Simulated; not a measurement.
**GeN2H (quartet): wB97M-V, B2PLYP, RPA-PBE over vertical spin and charge gaps and displaced geometries, cc-pVDZ**

How well do these functionals follow the top wave-function level for GeN2H (quartet) over vertical spin and charge gaps and displaced geometries?

The runs use an electronic-structure code, Gaussian basis; cc-pVDZ, all electrons in the functionals, frozen cores in the correlation of double hybrids and RPA.

The runs, in order: wB97M-V, B2PLYP, RPA-PBE, at charge 0, quartet; charge 0, doublet; charge 0, sextet; charge 1, triplet; charge 1, quintet; displaced geometry v1; displaced geometry v2.

36 further runs of the same task are left out: 5 for a known fault of the program, 14 that didn't finish, 17 set aside as unsound or not needed.

## Step 1: The geometry

The geometry is a PBE0/def2-TZVP stationary point (not a proven minimum). No spin-orbit coupling is included. The filled d shell of Ge may be among the frozen orbitals whatever the setting's name suggests; the logs give the count.

4 atoms, charge 0, spin multiplicity 4.

Atoms are counted from 1 here; the program's logs count them from 0.

Bond lengths: Ge1–N2 1.956 Å, N2–N3 1.244 Å, N2–H4 1.030 Å. Angles: Ge1–N2–N3 132.1°, Ge1–N2–H4 113.3°, N3–N2–H4 114.6°.

No dispersion term is added; wB97M-V holds VV10 nonlocal correlation.

The geometry shown and the zero of energy belong to the point charge 0, quartet. The yardstick, UCCSDT(Q), and other wave-function levels (R restricted, U unrestricted, valence and pair active spaces) come from earlier runs.

## Step 2: wB97M-V, charge 0, quartet

Contents of in.yaml:

```yaml
crystal:
  periodic: [false, false, false]
  atoms:
    - {symbol: Ge, position_ang: [0.000000, -0.021938, 0.687166]}
    - {symbol: N, position_ang: [0.000000, 0.374628, -1.228580]}
    - {symbol: N, position_ang: [0.000000, -0.360400, -2.231759]}
    - {symbol: H, position_ang: [0.000000, 1.383317, -1.436414]}
basis:
  gaussian: {orbitals: cc-pVDZ}
magnetization: {spin_polarized: true, initial_magnetization: 3}
hamiltonian: {xc: {name: wB97M-V}}
output: {orbitals: {seedname: orbitals}}
```

Run with:

```console
> dft run in.yaml --threads 1 --pin off --events-out ev --progress --plain --max-ram 2393MiB
```

What it wrote, shortened:

```text
Functional definition: wB97M-V
  name "wB97M-V"
  cite "Mardirossian & Head-Gordon, J. Chem. Phys. 144, 214110 (2016) doi:10.1063/1.4952647"
  cite "Becke, J. Chem. Phys. 107, 8554 (1997) doi:10.1063/1.475007"
  cite "Vydrov & Van Voorhis, J. Chem. Phys. 133, 244103 (2010) doi:10.1063/1.3521275"
  # Of w^i u^j: cxij and so on, Table III.
[...]
  gx(w, u) = 1 - cx + cx01*u + cx10*w
  gss(w, u) = css00 + css04*u^4 + css10*w + css20*w^2 + css43*w^4*u^3
  gos(w, u) = cos00 + cos10*w + (cos20 + cos21*u)*w^2 + (cos60 + cos61*u)*w^6
[...]
      + integral(e_c_pw_mod_opposite_spin*gos(b97_w_opposite, b97_u_opposite)) + vv10(b, c)
645 factors; integrals over basis functions are off by at most 1.4e-3 eV
162 factors; integrals over basis functions are off by at most 4.3e-6 eV
[...]
mean field -59506.08376779 eV, -2186.8082437940 hartree, gradient 3.6e-5 eV, S^2 3.779518; 1 other end points of the search recorded, 0 dependent functions left out
reference -59506.08379554 eV, -2186.8082448137 hartree; 25, 22 occupied and 35, 38 virtual orbitals, 645 factors
Total energy: -59506.08379554 eV, -2186.8082448137 hartree
```

Wall time 20 s (1 thread of Arm Neoverse N1, shared host).

From the report: ⟨S²⟩ of the determinant 3.780 (pure quartet: 3.75).

## Step 3: wB97M-V, charge 0, doublet

in.yaml, as its differences from that of step 2:

```diff
@@ -9,3 +9,3 @@
   gaussian: {orbitals: cc-pVDZ}
-magnetization: {spin_polarized: true, initial_magnetization: 3}
+magnetization: {spin_polarized: true, initial_magnetization: 1}
 hamiltonian: {xc: {name: wB97M-V}}
```

The command is unchanged.

What it wrote, shortened:

```text
Functional definition: wB97M-V
  name "wB97M-V"
  cite "Mardirossian & Head-Gordon, J. Chem. Phys. 144, 214110 (2016) doi:10.1063/1.4952647"
  cite "Becke, J. Chem. Phys. 107, 8554 (1997) doi:10.1063/1.475007"
  cite "Vydrov & Van Voorhis, J. Chem. Phys. 133, 244103 (2010) doi:10.1063/1.3521275"
  # Of w^i u^j: cxij and so on, Table III.
[...]
  gx(w, u) = 1 - cx + cx01*u + cx10*w
  gss(w, u) = css00 + css04*u^4 + css10*w + css20*w^2 + css43*w^4*u^3
  gos(w, u) = cos00 + cos10*w + (cos20 + cos21*u)*w^2 + (cos60 + cos61*u)*w^6
[...]
      + integral(e_c_pw_mod_opposite_spin*gos(b97_w_opposite, b97_u_opposite)) + vv10(b, c)
645 factors; integrals over basis functions are off by at most 1.4e-3 eV
162 factors; integrals over basis functions are off by at most 4.3e-6 eV
[...]
mean field -59505.92025350 eV, -2186.8022347547 hartree, gradient 2.1e-6 eV, S^2 1.768208; 9 other end points of the search recorded, 0 dependent functions left out
reference -59505.92028175 eV, -2186.8022357930 hartree; 24, 23 occupied and 36, 37 virtual orbitals, 645 factors
Total energy: -59505.92028175 eV, -2186.8022357930 hartree
```

It took 2.5 min on 1 thread of Arm Neoverse N1, shared host; peak memory 0.27 GiB.

From the report: ⟨S²⟩ of the determinant 1.768 (pure doublet: 0.75). The determinant is far from a pure spin state, so its energy mixes those of several spin states (harmless only where they are near-degenerate, as at dissociation).

From charge 0, quartet: +15.8 kJ/mol.

## Step 4: wB97M-V, charge 0, sextet

in.yaml, as its differences from that of step 3:

```diff
@@ -9,4 +9,4 @@
   gaussian: {orbitals: cc-pVDZ}
-magnetization: {spin_polarized: true, initial_magnetization: 1}
+magnetization: {spin_polarized: true, initial_magnetization: 5}
 hamiltonian: {xc: {name: wB97M-V}}
-output: {orbitals: {seedname: orbitals}}
+output: {forces: true, orbitals: {seedname: orbitals}}
```

Launched as before.

What it wrote, shortened:

```text
Functional definition: wB97M-V
  name "wB97M-V"
  cite "Mardirossian & Head-Gordon, J. Chem. Phys. 144, 214110 (2016) doi:10.1063/1.4952647"
  cite "Becke, J. Chem. Phys. 107, 8554 (1997) doi:10.1063/1.475007"
  cite "Vydrov & Van Voorhis, J. Chem. Phys. 133, 244103 (2010) doi:10.1063/1.3521275"
  # Of w^i u^j: cxij and so on, Table III.
[...]
  gx(w, u) = 1 - cx + cx01*u + cx10*w
  gss(w, u) = css00 + css04*u^4 + css10*w + css20*w^2 + css43*w^4*u^3
  gos(w, u) = cos00 + cos10*w + (cos20 + cos21*u)*w^2 + (cos60 + cos61*u)*w^6
[...]
      + integral(e_c_pw_mod_opposite_spin*gos(b97_w_opposite, b97_u_opposite)) + vv10(b, c)
645 factors; integrals over basis functions are off by at most 1.4e-3 eV
162 factors; integrals over basis functions are off by at most 4.3e-6 eV
[...]
mean field -59501.22466921 eV, -2186.6296752148 hartree, gradient 5.3e-5 eV, S^2 8.756822; 1 other end points of the search recorded, 0 dependent functions left out
[...]
reference -59501.22469651 eV, -2186.6296762179 hartree; 26, 21 occupied and 34, 39 virtual orbitals, 645 factors
Total energy: -59501.22469651 eV, -2186.6296762179 hartree
Atom 0 at     0.000000    -0.021938     0.687166 Å, force    -0.000000    -0.136934    -0.839567 eV/Å
Atom 1 at     0.000000     0.374628    -1.228580 Å, force     0.000000     4.374898     5.456161 eV/Å
Atom 2 at     0.000000    -0.360400    -2.231759 Å, force    -0.000000    -4.259853    -4.777321 eV/Å
Atom 3 at     0.000000     1.383317    -1.436414 Å, force     0.000000     0.021889     0.160727 eV/Å
Dipole moment:    -0.000000     0.344923     0.414311 e Å
```

Wall time 24 s (1 thread of Arm Neoverse N1, shared host); peak memory 0.25 GiB.

From the report: ⟨S²⟩ of the determinant 8.757 (pure sextet: 8.75).

From charge 0, quartet: +468.8 kJ/mol.

## Step 5: wB97M-V, charge 1, triplet

in.yaml, as its differences from that of step 4:

```diff
@@ -9,4 +9,5 @@
   gaussian: {orbitals: cc-pVDZ}
-magnetization: {spin_polarized: true, initial_magnetization: 5}
+total_charge: 1
+magnetization: {spin_polarized: true, initial_magnetization: 2}
 hamiltonian: {xc: {name: wB97M-V}}
-output: {forces: true, orbitals: {seedname: orbitals}}
+output: {orbitals: {seedname: orbitals}}
```

Launched as before.

What it wrote, shortened:

```text
Functional definition: wB97M-V
  name "wB97M-V"
  cite "Mardirossian & Head-Gordon, J. Chem. Phys. 144, 214110 (2016) doi:10.1063/1.4952647"
  cite "Becke, J. Chem. Phys. 107, 8554 (1997) doi:10.1063/1.475007"
  cite "Vydrov & Van Voorhis, J. Chem. Phys. 133, 244103 (2010) doi:10.1063/1.3521275"
  # Of w^i u^j: cxij and so on, Table III.
[...]
  gx(w, u) = 1 - cx + cx01*u + cx10*w
  gss(w, u) = css00 + css04*u^4 + css10*w + css20*w^2 + css43*w^4*u^3
  gos(w, u) = cos00 + cos10*w + (cos20 + cos21*u)*w^2 + (cos60 + cos61*u)*w^6
[...]
      + integral(e_c_pw_mod_opposite_spin*gos(b97_w_opposite, b97_u_opposite)) + vv10(b, c)
645 factors; integrals over basis functions are off by at most 1.4e-3 eV
162 factors; integrals over basis functions are off by at most 4.3e-6 eV
[...]
mean field -59498.86439882 eV, -2186.5429368779 hartree, gradient 2.1e-5 eV, S^2 2.037070; 1 other end points of the search recorded, 0 dependent functions left out
reference -59498.86442772 eV, -2186.5429379398 hartree; 24, 22 occupied and 36, 38 virtual orbitals, 645 factors
Total energy: -59498.86442772 eV, -2186.5429379398 hartree
```

Wall time 29 s (1 thread of Arm Neoverse N1, shared host); peak memory 0.25 GiB.

From the report: ⟨S²⟩ of the determinant 2.037 (pure triplet: 2.00).

From charge 0, quartet: +696.6 kJ/mol.

## Step 6: wB97M-V, charge 1, quintet

in.yaml, as its differences from that of step 5:

```diff
@@ -10,3 +10,3 @@
 total_charge: 1
-magnetization: {spin_polarized: true, initial_magnetization: 2}
+magnetization: {spin_polarized: true, initial_magnetization: 4}
 hamiltonian: {xc: {name: wB97M-V}}
```

The command is unchanged.

What it wrote, shortened:

```text
Functional definition: wB97M-V
  name "wB97M-V"
  cite "Mardirossian & Head-Gordon, J. Chem. Phys. 144, 214110 (2016) doi:10.1063/1.4952647"
  cite "Becke, J. Chem. Phys. 107, 8554 (1997) doi:10.1063/1.475007"
  cite "Vydrov & Van Voorhis, J. Chem. Phys. 133, 244103 (2010) doi:10.1063/1.3521275"
  # Of w^i u^j: cxij and so on, Table III.
[...]
  gx(w, u) = 1 - cx + cx01*u + cx10*w
  gss(w, u) = css00 + css04*u^4 + css10*w + css20*w^2 + css43*w^4*u^3
  gos(w, u) = cos00 + cos10*w + (cos20 + cos21*u)*w^2 + (cos60 + cos61*u)*w^6
[...]
      + integral(e_c_pw_mod_opposite_spin*gos(b97_w_opposite, b97_u_opposite)) + vv10(b, c)
645 factors; integrals over basis functions are off by at most 1.4e-3 eV
162 factors; integrals over basis functions are off by at most 4.3e-6 eV
[...]
mean field -59494.59440622 eV, -2186.3860175443 hartree, gradient 6.6e-5 eV, S^2 6.034093; 0 other end points of the search recorded, 0 dependent functions left out
reference -59494.59443417 eV, -2186.3860185714 hartree; 25, 21 occupied and 35, 39 virtual orbitals, 645 factors
Total energy: -59494.59443417 eV, -2186.3860185714 hartree
```

It took 25 s on 1 thread of Arm Neoverse N1, shared host.

From the report: ⟨S²⟩ of the determinant 6.034 (pure quintet: 6.00).

From charge 0, quartet: +1108.6 kJ/mol.

## Step 7: wB97M-V, displaced geometry v1

Contents of in.yaml:

```yaml
crystal:
  periodic: [false, false, false]
  atoms:
    - {symbol: Ge, position_ang: [-0.005827, -0.025467, 0.696348]}
    - {symbol: N, position_ang: [-0.006660, 0.354957, -1.230551]}
    - {symbol: N, position_ang: [0.041304, -0.320761, -2.276343]}
    - {symbol: H, position_ang: [-0.061473, 1.360141, -1.451196]}
basis:
  gaussian: {orbitals: cc-pVDZ}
magnetization: {spin_polarized: true, initial_magnetization: 3}
hamiltonian: {xc: {name: wB97M-V}}
output: {orbitals: {seedname: orbitals}}
```

The command is unchanged.

What it wrote, shortened:

```text
Functional definition: wB97M-V
  name "wB97M-V"
  cite "Mardirossian & Head-Gordon, J. Chem. Phys. 144, 214110 (2016) doi:10.1063/1.4952647"
  cite "Becke, J. Chem. Phys. 107, 8554 (1997) doi:10.1063/1.475007"
  cite "Vydrov & Van Voorhis, J. Chem. Phys. 133, 244103 (2010) doi:10.1063/1.3521275"
  # Of w^i u^j: cxij and so on, Table III.
[...]
  gx(w, u) = 1 - cx + cx01*u + cx10*w
  gss(w, u) = css00 + css04*u^4 + css10*w + css20*w^2 + css43*w^4*u^3
  gos(w, u) = cos00 + cos10*w + (cos20 + cos21*u)*w^2 + (cos60 + cos61*u)*w^6
[...]
      + integral(e_c_pw_mod_opposite_spin*gos(b97_w_opposite, b97_u_opposite)) + vv10(b, c)
645 factors; integrals over basis functions are off by at most 1.4e-3 eV
162 factors; integrals over basis functions are off by at most 4.1e-6 eV
[...]
mean field -59506.07350952 eV, -2186.8078668094 hartree, gradient 4.6e-5 eV, S^2 3.780321; 2 other end points of the search recorded, 0 dependent functions left out
reference -59506.07353731 eV, -2186.8078678309 hartree; 25, 22 occupied and 35, 38 virtual orbitals, 645 factors
Total energy: -59506.07353731 eV, -2186.8078678309 hartree
```

Run time: 22 s. Hardware: 1 thread of Arm Neoverse N1, shared host.

From the report: ⟨S²⟩ of the determinant 3.780 (pure quartet: 3.75).

From charge 0, quartet: +1.0 kJ/mol.

## Step 8: wB97M-V, displaced geometry v2

Contents of in.yaml:

```yaml
crystal:
  periodic: [false, false, false]
  atoms:
    - {symbol: Ge, position_ang: [0.034926, -0.018992, 0.684884]}
    - {symbol: N, position_ang: [-0.129948, 0.385948, -1.219268]}
    - {symbol: N, position_ang: [-0.053327, -0.381504, -2.230627]}
    - {symbol: H, position_ang: [0.029781, 1.306944, -1.417068]}
basis:
  gaussian: {orbitals: cc-pVDZ}
magnetization: {spin_polarized: true, initial_magnetization: 3}
hamiltonian: {xc: {name: wB97M-V}}
output: {orbitals: {seedname: orbitals}}
```

Launched as before.

What it wrote, shortened:

```text
Functional definition: wB97M-V
  name "wB97M-V"
  cite "Mardirossian & Head-Gordon, J. Chem. Phys. 144, 214110 (2016) doi:10.1063/1.4952647"
  cite "Becke, J. Chem. Phys. 107, 8554 (1997) doi:10.1063/1.475007"
  cite "Vydrov & Van Voorhis, J. Chem. Phys. 133, 244103 (2010) doi:10.1063/1.3521275"
  # Of w^i u^j: cxij and so on, Table III.
[...]
  gx(w, u) = 1 - cx + cx01*u + cx10*w
  gss(w, u) = css00 + css04*u^4 + css10*w + css20*w^2 + css43*w^4*u^3
  gos(w, u) = cos00 + cos10*w + (cos20 + cos21*u)*w^2 + (cos60 + cos61*u)*w^6
[...]
      + integral(e_c_pw_mod_opposite_spin*gos(b97_w_opposite, b97_u_opposite)) + vv10(b, c)
645 factors; integrals over basis functions are off by at most 1.2e-3 eV
162 factors; integrals over basis functions are off by at most 3.4e-6 eV
[...]
mean field -59505.88900486 eV, -2186.8010863884 hartree, gradient 6.5e-5 eV, S^2 3.779522; 2 other end points of the search recorded, 0 dependent functions left out
reference -59505.88903260 eV, -2186.8010874079 hartree; 25, 22 occupied and 35, 38 virtual orbitals, 645 factors
Total energy: -59505.88903260 eV, -2186.8010874079 hartree
```

Run time: 24 s. Hardware: 1 thread of Arm Neoverse N1, shared host.

From the report: ⟨S²⟩ of the determinant 3.780 (pure quartet: 3.75).

From charge 0, quartet: +18.8 kJ/mol.

## Step 9: B2PLYP, charge 0, quartet

Contents of in.yaml:

```yaml
crystal:
  periodic: [false, false, false]
  atoms:
    - {symbol: Ge, position_ang: [0.000000, -0.021938, 0.687166]}
    - {symbol: N, position_ang: [0.000000, 0.374628, -1.228580]}
    - {symbol: N, position_ang: [0.000000, -0.360400, -2.231759]}
    - {symbol: H, position_ang: [0.000000, 1.383317, -1.436414]}
basis:
  gaussian: {orbitals: cc-pVDZ}
magnetization: {spin_polarized: true, initial_magnetization: 3}
hamiltonian: {xc: {name: B2PLYP}}
correlation: {electrons: outside_noble_gas}
```

Launched as before.

What it wrote, shortened:

```text
Functional definition: B2PLYP
  name "B2PLYP"
  cite "Grimme, J. Chem. Phys. 124, 034108 (2006) doi:10.1063/1.2148954"
  cite "Becke, Phys. Rev. A 38, 3098 (1988) doi:10.1103/PhysRevA.38.3098"
  cite "Lee, Yang & Parr, Phys. Rev. B 37, 785 (1988) doi:10.1103/PhysRevB.37.785"
[...]
645 factors; integrals over basis functions are off by at most 1.4e-3 eV
[...]
mean field -59492.80864069 eV, -2186.3203918712 hartree, gradient 2.7e-6 eV, S^2 3.806684; 3 other end points of the search recorded, 0 dependent functions left out
16 core orbitals not correlated: weight in the atoms' cores, before any rotation towards them, 0.997 or more for the frozen orbitals, at most 0.002 for the correlated occupied ones
reference -59492.80874962 eV, -2186.3203958745 hartree; 9, 6 occupied and 35, 38 virtual orbitals, 645 factors
second order -11.79025271 eV of doubles, -0.00000000 eV of singles
Total energy: -59495.99211785 eV, -2186.4373824992 hartree
```

Wall time 7.5 s (1 thread of Arm Neoverse N1, shared host).

From the report: ⟨S²⟩ of the determinant 3.807 (pure quartet: 3.75).

## Step 10: B2PLYP, charge 0, doublet

in.yaml, as its differences from that of step 9:

```diff
@@ -9,3 +9,3 @@
   gaussian: {orbitals: cc-pVDZ}
-magnetization: {spin_polarized: true, initial_magnetization: 3}
+magnetization: {spin_polarized: true, initial_magnetization: 1}
 hamiltonian: {xc: {name: B2PLYP}}
```

Same command.

What it wrote, shortened:

```text
Functional definition: B2PLYP
  name "B2PLYP"
  cite "Grimme, J. Chem. Phys. 124, 034108 (2006) doi:10.1063/1.2148954"
  cite "Becke, Phys. Rev. A 38, 3098 (1988) doi:10.1103/PhysRevA.38.3098"
  cite "Lee, Yang & Parr, Phys. Rev. B 37, 785 (1988) doi:10.1103/PhysRevB.37.785"
[...]
645 factors; integrals over basis functions are off by at most 1.4e-3 eV
[...]
mean field -59492.65497644 eV, -2186.3147448142 hartree, gradient 4.7e-6 eV, S^2 1.791240; 10 other end points of the search recorded, 0 dependent functions left out
16 core orbitals not correlated: weight in the atoms' cores, before any rotation towards them, 0.997 or more for the frozen orbitals, at most 0.002 for the correlated occupied ones
reference -59492.65508502 eV, -2186.3147488045 hartree; 8, 7 occupied and 36, 37 virtual orbitals, 645 factors
second order -11.72644950 eV of doubles, -0.00000000 eV of singles
Total energy: -59495.82122638 eV, -2186.4311023535 hartree
```

It took 51 s on 1 thread of Arm Neoverse N1, shared host.

From the report: ⟨S²⟩ of the determinant 1.791 (pure doublet: 0.75). The determinant is far from a pure spin state, so its energy mixes those of several spin states (harmless only where they are near-degenerate, as at dissociation).

From charge 0, quartet: +16.5 kJ/mol.

## Step 11: B2PLYP, charge 0, sextet

in.yaml, as its differences from that of step 10:

```diff
@@ -9,3 +9,3 @@
   gaussian: {orbitals: cc-pVDZ}
-magnetization: {spin_polarized: true, initial_magnetization: 1}
+magnetization: {spin_polarized: true, initial_magnetization: 5}
 hamiltonian: {xc: {name: B2PLYP}}
```

The command is unchanged.

What it wrote, shortened:

```text
Functional definition: B2PLYP
  name "B2PLYP"
  cite "Grimme, J. Chem. Phys. 124, 034108 (2006) doi:10.1063/1.2148954"
  cite "Becke, Phys. Rev. A 38, 3098 (1988) doi:10.1103/PhysRevA.38.3098"
  cite "Lee, Yang & Parr, Phys. Rev. B 37, 785 (1988) doi:10.1103/PhysRevB.37.785"
[...]
645 factors; integrals over basis functions are off by at most 1.4e-3 eV
[...]
mean field -59488.37421259 eV, -2186.1574296445 hartree, gradient 4.9e-6 eV, S^2 8.763238; 2 other end points of the search recorded, 0 dependent functions left out
16 core orbitals not correlated: weight in the atoms' cores, before any rotation towards them, 0.997 or more for the frozen orbitals, at most 0.001 for the correlated occupied ones
reference -59488.37432577 eV, -2186.1574338038 hartree; 10, 5 occupied and 34, 39 virtual orbitals, 645 factors
second order -10.40770962 eV of doubles, -0.00000000 eV of singles
Total energy: -59491.18440737 eV, -2186.2607023977 hartree
```

It took 6.5 s on 1 thread of Arm Neoverse N1, shared host.

From the report: ⟨S²⟩ of the determinant 8.763 (pure sextet: 8.75).

From charge 0, quartet: +463.9 kJ/mol.

## Step 12: B2PLYP, charge 1, triplet

in.yaml, as its differences from that of step 11:

```diff
@@ -9,3 +9,4 @@
   gaussian: {orbitals: cc-pVDZ}
-magnetization: {spin_polarized: true, initial_magnetization: 5}
+total_charge: 1
+magnetization: {spin_polarized: true, initial_magnetization: 2}
 hamiltonian: {xc: {name: B2PLYP}}
```

Same command.

What it wrote, shortened:

```text
Functional definition: B2PLYP
  name "B2PLYP"
  cite "Grimme, J. Chem. Phys. 124, 034108 (2006) doi:10.1063/1.2148954"
  cite "Becke, Phys. Rev. A 38, 3098 (1988) doi:10.1103/PhysRevA.38.3098"
  cite "Lee, Yang & Parr, Phys. Rev. B 37, 785 (1988) doi:10.1103/PhysRevB.37.785"
[...]
645 factors; integrals over basis functions are off by at most 1.4e-3 eV
[...]
mean field -59485.70183874 eV, -2186.0592217167 hartree, gradient 3.1e-6 eV, S^2 2.089276; 3 other end points of the search recorded, 0 dependent functions left out
16 core orbitals not correlated: weight in the atoms' cores, before any rotation towards them, 0.998 or more for the frozen orbitals, at most 0.002 for the correlated occupied ones
reference -59485.70194359 eV, -2186.0592255701 hartree; 8, 6 occupied and 36, 38 virtual orbitals, 645 factors
second order -11.45649847 eV of doubles, -0.00000000 eV of singles
Total energy: -59488.79519818 eV, -2186.1729005795 hartree
```

Wall time 10 s (1 thread of Arm Neoverse N1, shared host).

From the report: ⟨S²⟩ of the determinant 2.089 (pure triplet: 2.00).

From charge 0, quartet: +694.4 kJ/mol.

## Step 13: B2PLYP, charge 1, quintet

in.yaml, as its differences from that of step 12:

```diff
@@ -10,3 +10,3 @@
 total_charge: 1
-magnetization: {spin_polarized: true, initial_magnetization: 2}
+magnetization: {spin_polarized: true, initial_magnetization: 4}
 hamiltonian: {xc: {name: B2PLYP}}
```

The command is unchanged.

What it wrote, shortened:

```text
Functional definition: B2PLYP
  name "B2PLYP"
  cite "Grimme, J. Chem. Phys. 124, 034108 (2006) doi:10.1063/1.2148954"
  cite "Becke, Phys. Rev. A 38, 3098 (1988) doi:10.1103/PhysRevA.38.3098"
  cite "Lee, Yang & Parr, Phys. Rev. B 37, 785 (1988) doi:10.1103/PhysRevB.37.785"
[...]
645 factors; integrals over basis functions are off by at most 1.4e-3 eV
[...]
mean field -59481.74008803 eV, -2185.9136300634 hartree, gradient 6.7e-6 eV, S^2 6.082972; 2 other end points of the search recorded, 0 dependent functions left out
16 core orbitals not correlated: weight in the atoms' cores, before any rotation towards them, 0.997 or more for the frozen orbitals, at most 0.002 for the correlated occupied ones
reference -59481.74019407 eV, -2185.9136339605 hartree; 9, 5 occupied and 35, 39 virtual orbitals, 645 factors
second order -10.89558088 eV of doubles, -0.00000000 eV of singles
Total energy: -59484.68200091 eV, -2186.0217433677 hartree
```

It took 9.5 s on 1 thread of Arm Neoverse N1, shared host.

From the report: ⟨S²⟩ of the determinant 6.083 (pure quintet: 6.00).

From charge 0, quartet: +1091.3 kJ/mol.

(Part 1 of 2 ends here.)
